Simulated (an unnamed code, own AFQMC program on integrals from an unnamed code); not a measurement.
**CHGe (doublet): AFQMC on the coupled-cluster ladder at distance Ge1–C2 = 1.451 Å, cc-pVDZ**

How near does AFQMC come to the top of the ladder for CHGe (doublet)?

Program: unnamed code, Gaussian basis, and an in-house AFQMC program on its integrals; all values are calculated. Level of theory: cc-pVDZ, frozen cores. These are calculated values, not measurements.

The runs, in order: PBE (unrestricted); r2SCAN (unrestricted); PBE0 (unrestricted); B3LYP (unrestricted); wB97M-V (unrestricted); B2PLYP (unrestricted); CCSD(T) on UHF; CCSDT(Q) on UHF; Phaseless AFQMC, CISD trial on UHF; Free-projection AFQMC, CISD trial on UHF; CCSD(T) on ROHF; CCSDT(Q) on ROHF; Phaseless AFQMC, CISD trial on ROHF; Free-projection AFQMC, CISD trial on ROHF.

13 further runs of the same task are left out: 2 for a known fault of the program, 11 that didn't finish.

## 1. The system

The geometry derives from a PBE0/def2-TZVP stationary point (not a proven minimum). One bond is set to the value named and the two fragments are kept rigid. No spin-orbit coupling is included. The filled d shell of Ge may be among the frozen orbitals whatever the setting's name suggests; the logs give the count.

3 atoms, charge 0, spin multiplicity 2.

Atoms are counted from 1 here; the program's logs count them from 0.

Bond lengths: Ge1–C2 1.451 Å, Ge1–H3 1.541 Å. Angles: C2–Ge1–H3 180.0°.

## 2. PBE (unrestricted)

in.yaml reads:

```yaml
crystal:
  periodic: [false, false, false]
  atoms:
    - {symbol: Ge, position_ang: [0.000000, 0.000000, 0.030104]}
    - {symbol: C, position_ang: [0.000000, 0.000000, 1.481104]}
    - {symbol: H, position_ang: [0.000000, 0.000000, -1.511207]}
basis:
  gaussian: {orbitals: cc-pVDZ}
magnetization: {spin_polarized: true, initial_magnetization: 1}
hamiltonian: {xc: {name: PBE}}
output: {orbitals: {seedname: orbitals}}
```

Launch:

```
$ dft run in.yaml --threads 1 --pin off --events-out ev --progress --plain --max-ram 1382MiB
```

What it wrote:

```text
Functional definition: PBE
  name "PBE"
  cite "Perdew, Burke & Ernzerhof, Phys. Rev. Lett. 77, 3865 (1996) doi:10.1103/PhysRevLett.77.3865"
  parent pbe
  parameter kappa = 0.804
  parameter beta = 0.06672455060314922
  exchange = pbe_x(kappa = kappa, mu = beta*pi^2/3)
  correlation = pbe_c(beta = beta)
504 factors; integrals over basis functions are off by at most 1.0e-3 eV
mean field evaluation 1: about -57539.3399 eV, gradient 4.5e1 eV
mean field evaluation 2: about -57465.0087 eV, gradient 8.7e1 eV
mean field evaluation 4: about -57550.4214 eV, gradient 1.2e1 eV
mean field evaluation 8: about -57551.9911 eV, gradient 4.9e-1 eV
mean field evaluation 16: about -57551.9894 eV, gradient 2.3e-4 eV
mean field evaluation 32: about -57551.4602 eV, gradient 8.8e-6 eV
mean field -57551.98943084 eV, -2114.9966014439 hartree, gradient 1.4e-5 eV, S^2 0.776329; 4 other end points of the search recorded, 0 dependent functions left out
reference -57551.98945464 eV, -2114.9966023186 hartree; 20, 19 occupied and 26, 27 virtual orbitals, 504 factors
Total energy: -57551.98945464 eV, -2114.9966023186 hartree
```

It took 2.4 s on 1 thread of Arm Neoverse V2, shared host.

From the report: ⟨S²⟩ of the determinant 0.776 (pure doublet: 0.75).

## 3. r2SCAN (unrestricted)

Edit in.yaml of step 2 so:

```diff
@@ -9,3 +9,2 @@
 magnetization: {spin_polarized: true, initial_magnetization: 1}
-hamiltonian: {xc: {name: PBE}}
-output: {orbitals: {seedname: orbitals}}
+hamiltonian: {xc: {name: r2SCAN}}
```

Same command.

What it wrote, cut to the lines that bear on the results:

```text
Functional definition: r2SCAN
  name "r2SCAN"
  cite "Furness, Kaplan, Ning, Perdew & Sun, J. Phys. Chem. Lett. 11, 8208 (2020) doi:10.1021/acs.jpclett.0c02405"
  cite "Furness, Kaplan, Ning, Perdew & Sun, J. Phys. Chem. Lett. 11, 9248 (2020) doi:10.1021/acs.jpclett.0c03077"
  parent r2scan
[...]
504 factors; integrals over basis functions are off by at most 1.0e-3 eV
[...]
mean field -57561.07719557 eV, -2115.3305706377 hartree, gradient 3.5e-5 eV, S^2 0.821723; 4 other end points of the search recorded, 0 dependent functions left out
reference -57561.07720399 eV, -2115.3305709471 hartree; 20, 19 occupied and 26, 27 virtual orbitals, 504 factors
Total energy: -57561.07720399 eV, -2115.3305709471 hartree
```

Wall time 6 s (1 thread of Arm Neoverse V2, shared host).

From the report: ⟨S²⟩ of the determinant 0.822 (pure doublet: 0.75).

## 4. PBE0 (unrestricted)

Edit in.yaml of step 3 so:

```diff
@@ -9,2 +9,3 @@
 magnetization: {spin_polarized: true, initial_magnetization: 1}
-hamiltonian: {xc: {name: r2SCAN}}
+hamiltonian: {xc: {name: PBE0}}
+output: {orbitals: {seedname: orbitals}}
```

The command is unchanged.

What it wrote, cut to the lines that bear on the results:

```text
Functional definition: PBE0
  name "PBE0"
  cite "Adamo & Barone, J. Chem. Phys. 110, 6158 (1999) doi:10.1063/1.478522"
  cite "Perdew, Burke & Ernzerhof, Phys. Rev. Lett. 77, 3865 (1996) doi:10.1103/PhysRevLett.77.3865"
  parent pbe
[...]
504 factors; integrals over basis functions are off by at most 1.0e-3 eV
[...]
mean field -57553.41998066 eV, -2115.0491731799 hartree, gradient 1.2e-5 eV, S^2 0.799780; 3 other end points of the search recorded, 0 dependent functions left out
reference -57553.41999861 eV, -2115.0491738397 hartree; 20, 19 occupied and 26, 27 virtual orbitals, 504 factors
Total energy: -57553.41999861 eV, -2115.0491738397 hartree
```

Wall time 3.7 s (1 thread of Arm Neoverse V2, shared host).

From the report: ⟨S²⟩ of the determinant 0.800 (pure doublet: 0.75).

## 5. B3LYP (unrestricted)

Edit in.yaml of step 4 so:

```diff
@@ -9,3 +9,2 @@
 magnetization: {spin_polarized: true, initial_magnetization: 1}
-hamiltonian: {xc: {name: PBE0}}
-output: {orbitals: {seedname: orbitals}}
+hamiltonian: {xc: {name: B3LYP}}
```

Launched as before.

What it wrote, cut to the lines that bear on the results:

```text
Functional definition: B3LYP
  name "B3LYP"
  cite "Stephens, Devlin, Chabalowski & Frisch, J. Phys. Chem. 98, 11623 (1994) doi:10.1021/j100096a001"
  cite "Becke, Phys. Rev. A 38, 3098 (1988) doi:10.1103/PhysRevA.38.3098"
  cite "Lee, Yang & Parr, Phys. Rev. B 37, 785 (1988) doi:10.1103/PhysRevB.37.785"
  cite "Vosko, Wilk & Nusair, Can. J. Phys. 58, 1200 (1980) doi:10.1139/p80-159"
[...]
504 factors; integrals over basis functions are off by at most 1.0e-3 eV
[...]
mean field -57563.12838292 eV, -2115.4059503825 hartree, gradient 2.0e-5 eV, S^2 0.779820; 3 other end points of the search recorded, 0 dependent functions left out
reference -57563.12855101 eV, -2115.4059565596 hartree; 20, 19 occupied and 26, 27 virtual orbitals, 504 factors
Total energy: -57563.12855101 eV, -2115.4059565596 hartree
```

Run time: 3.7 s. Hardware: 1 thread of Arm Neoverse V2, shared host.

From the report: ⟨S²⟩ of the determinant 0.780 (pure doublet: 0.75).

## 6. wB97M-V (unrestricted)

Edit in.yaml of step 5 so:

```diff
@@ -9,2 +9,3 @@
 magnetization: {spin_polarized: true, initial_magnetization: 1}
-hamiltonian: {xc: {name: B3LYP}}
+hamiltonian: {xc: {name: wB97M-V}}
+output: {orbitals: {seedname: orbitals}}
```

Same command.

What it wrote, cut to the lines that bear on the results:

```text
Functional definition: wB97M-V
  name "wB97M-V"
  cite "Mardirossian & Head-Gordon, J. Chem. Phys. 144, 214110 (2016) doi:10.1063/1.4952647"
  cite "Becke, J. Chem. Phys. 107, 8554 (1997) doi:10.1063/1.475007"
  cite "Vydrov & Van Voorhis, J. Chem. Phys. 133, 244103 (2010) doi:10.1063/1.3521275"
  # Of w^i u^j: cxij and so on, Table III.
[...]
  gx(w, u) = 1 - cx + cx01*u + cx10*w
  gss(w, u) = css00 + css04*u^4 + css10*w + css20*w^2 + css43*w^4*u^3
  gos(w, u) = cos00 + cos10*w + (cos20 + cos21*u)*w^2 + (cos60 + cos61*u)*w^6
[...]
      + integral(e_c_pw_mod_opposite_spin*gos(b97_w_opposite, b97_u_opposite)) + vv10(b, c)
504 factors; integrals over basis functions are off by at most 1.0e-3 eV
141 factors; integrals over basis functions are off by at most 4.8e-6 eV
[...]
mean field -57558.25354275 eV, -2115.2268033104 hartree, gradient 1.3e-5 eV, S^2 0.789471; 1 other end points of the search recorded, 0 dependent functions left out
reference -57558.25357202 eV, -2115.2268043863 hartree; 20, 19 occupied and 26, 27 virtual orbitals, 504 factors
Total energy: -57558.25357202 eV, -2115.2268043863 hartree
```

It took 6.5 s on 1 thread of Arm Neoverse V2, shared host.

From the report: ⟨S²⟩ of the determinant 0.789 (pure doublet: 0.75).

## 7. B2PLYP (unrestricted)

Edit in.yaml of step 6 so:

```diff
@@ -9,3 +9,3 @@
 magnetization: {spin_polarized: true, initial_magnetization: 1}
-hamiltonian: {xc: {name: wB97M-V}}
-output: {orbitals: {seedname: orbitals}}
+hamiltonian: {xc: {name: B2PLYP}}
+correlation: {electrons: outside_noble_gas}
```

The command is unchanged.

What it wrote, cut to the lines that bear on the results:

```text
Functional definition: B2PLYP
  name "B2PLYP"
  cite "Grimme, J. Chem. Phys. 124, 034108 (2006) doi:10.1063/1.2148954"
  cite "Becke, Phys. Rev. A 38, 3098 (1988) doi:10.1103/PhysRevA.38.3098"
  cite "Lee, Yang & Parr, Phys. Rev. B 37, 785 (1988) doi:10.1103/PhysRevB.37.785"
[...]
504 factors; integrals over basis functions are off by at most 1.0e-3 eV
[...]
mean field -57547.55226145 eV, -2114.8335384765 hartree, gradient 7.7e-6 eV, S^2 0.847916; 4 other end points of the search recorded, 0 dependent functions left out
15 core orbitals not correlated: weight in the atoms' cores, before any rotation towards them, 0.989 or more for the frozen orbitals, at most 0.008 for the correlated occupied ones
reference -57547.55236927 eV, -2114.8335424386 hartree; 5, 4 occupied and 26, 27 virtual orbitals, 504 factors
second order -6.69582264 eV of doubles, -0.00000000 eV of singles
Total energy: -57549.36024138 eV, -2114.8999805133 hartree
```

Wall time 3.9 s (1 thread of Arm Neoverse V2, shared host).

From the report: ⟨S²⟩ of the determinant 0.848 (pure doublet: 0.75).

## 8. CCSD(T) on UHF

Edit in.yaml of step 7 so:

```diff
@@ -9,3 +9,2 @@
 magnetization: {spin_polarized: true, initial_magnetization: 1}
-hamiltonian: {xc: {name: B2PLYP}}
-correlation: {electrons: outside_noble_gas}
+correlation: {method: ccsd_t, electrons: outside_noble_gas, hamiltonian_folder: ham}
```

The command is unchanged.

What it wrote, cut to the lines that bear on the results:

```text
Functional definition: HF
  name "HF"
  cite "Fock, Z. Phys. 61, 126 (1930) doi:10.1007/BF01340294"
  parent pbe
[...]
504 factors; integrals over basis functions are off by at most 1.0e-3 eV
[...]
mean field -57510.89433649 eV, -2113.4863845819 hartree, gradient 1.3e-6 eV, S^2 1.314004; 10 other end points of the search recorded, 0 dependent functions left out
determinant -57510.89433649 eV, -2113.4863845819 hartree, with singles and doubles -57516.33114118 eV, -2113.6861834687 hartree
determinant -57509.82114145 eV, -2113.4469453914 hartree, with singles and doubles -57515.54675212 eV, -2113.6573577027 hartree
15 core orbitals not correlated: weight in the atoms' cores, before any rotation towards them, 0.990 or more for the frozen orbitals, at most 0.007 for the correlated occupied ones
reference -57510.89433649 eV, -2113.4863845819 hartree; 5, 4 occupied and 26, 27 virtual orbitals, 504 factors
second order -4.32957204 eV of doubles, -0.00000000 eV of singles
cycle   1  -5.43839604 eV  change   -1.6e-3 eV  update   3.7e-3
[...]
cycle  10  -5.44793488 eV  change   -5.1e-6 eV  update   2.0e-6
perturbative correction -0.25891610 eV, -0.0095149910 hartree
Total energy: -57516.60118747 eV, -2113.6961074869 hartree
```

Wall time 7 s (1 thread of Arm Neoverse V2, shared host).

From the report: ⟨S²⟩ of the determinant 1.314 (pure doublet: 0.75); correlation -5.7069 eV; T1 0.076; largest double amplitude 0.11. The determinant is far from a pure spin state, so its energy mixes those of several spin states (harmless only where they are near-degenerate, as at dissociation).

This run also writes the integrals to the folder ham.

## 9. CCSDT(Q) on UHF

Edit in.yaml of step 8 so:

```diff
@@ -9,2 +9,2 @@
 magnetization: {spin_polarized: true, initial_magnetization: 1}
-correlation: {method: ccsd_t, electrons: outside_noble_gas, hamiltonian_folder: ham}
+correlation: {method: ccsdt_q, electrons: outside_noble_gas}
```

Launched as before.

What it wrote, cut to the lines that bear on the results:

```text
Functional definition: HF
  name "HF"
  cite "Fock, Z. Phys. 61, 126 (1930) doi:10.1007/BF01340294"
  parent pbe
[...]
869 factors; integrals over basis functions are off by at most 2.3e-7 eV
[...]
mean field -57510.89463350 eV, -2113.4863954966 hartree, gradient 1.3e-6 eV, S^2 1.314009; 9 other end points of the search recorded, 0 dependent functions left out
determinant -57510.89463350 eV, -2113.4863954966 hartree, with singles and doubles -57516.33145730 eV, -2113.6861950860 hartree
determinant -57509.82140976 eV, -2113.4469552515 hartree, with singles and doubles -57515.54704732 eV, -2113.6573685510 hartree
15 core orbitals not correlated: weight in the atoms' cores, before any rotation towards them, 0.990 or more for the frozen orbitals, at most 0.007 for the correlated occupied ones
reference -57510.89463350 eV, -2113.4863954966 hartree; 5, 4 occupied and 26, 27 virtual orbitals, 869 factors
second order -4.32959069 eV of doubles, -0.00000000 eV of singles
cycle   1  -4.74873158 eV  change   -4.2e-1 eV  update   1.1e-1
[...]
cycle  21  -5.77315019 eV  change    5.9e-7 eV  update   3.2e-7
perturbative correction -0.03062621 eV, -0.0011254925 hartree
Total energy: -57516.69840990 eV, -2113.6996803455 hartree
```

Wall time 12 s (1 thread of Arm Neoverse V2, shared host).

From the report: ⟨S²⟩ of the determinant 1.314 (pure doublet: 0.75); correlation -5.8038 eV; T1 0.084; largest double amplitude 0.12. The determinant is far from a pure spin state, so its energy mixes those of several spin states (harmless only where they are near-degenerate, as at dissociation).

(Continued in part 2 of 2.)
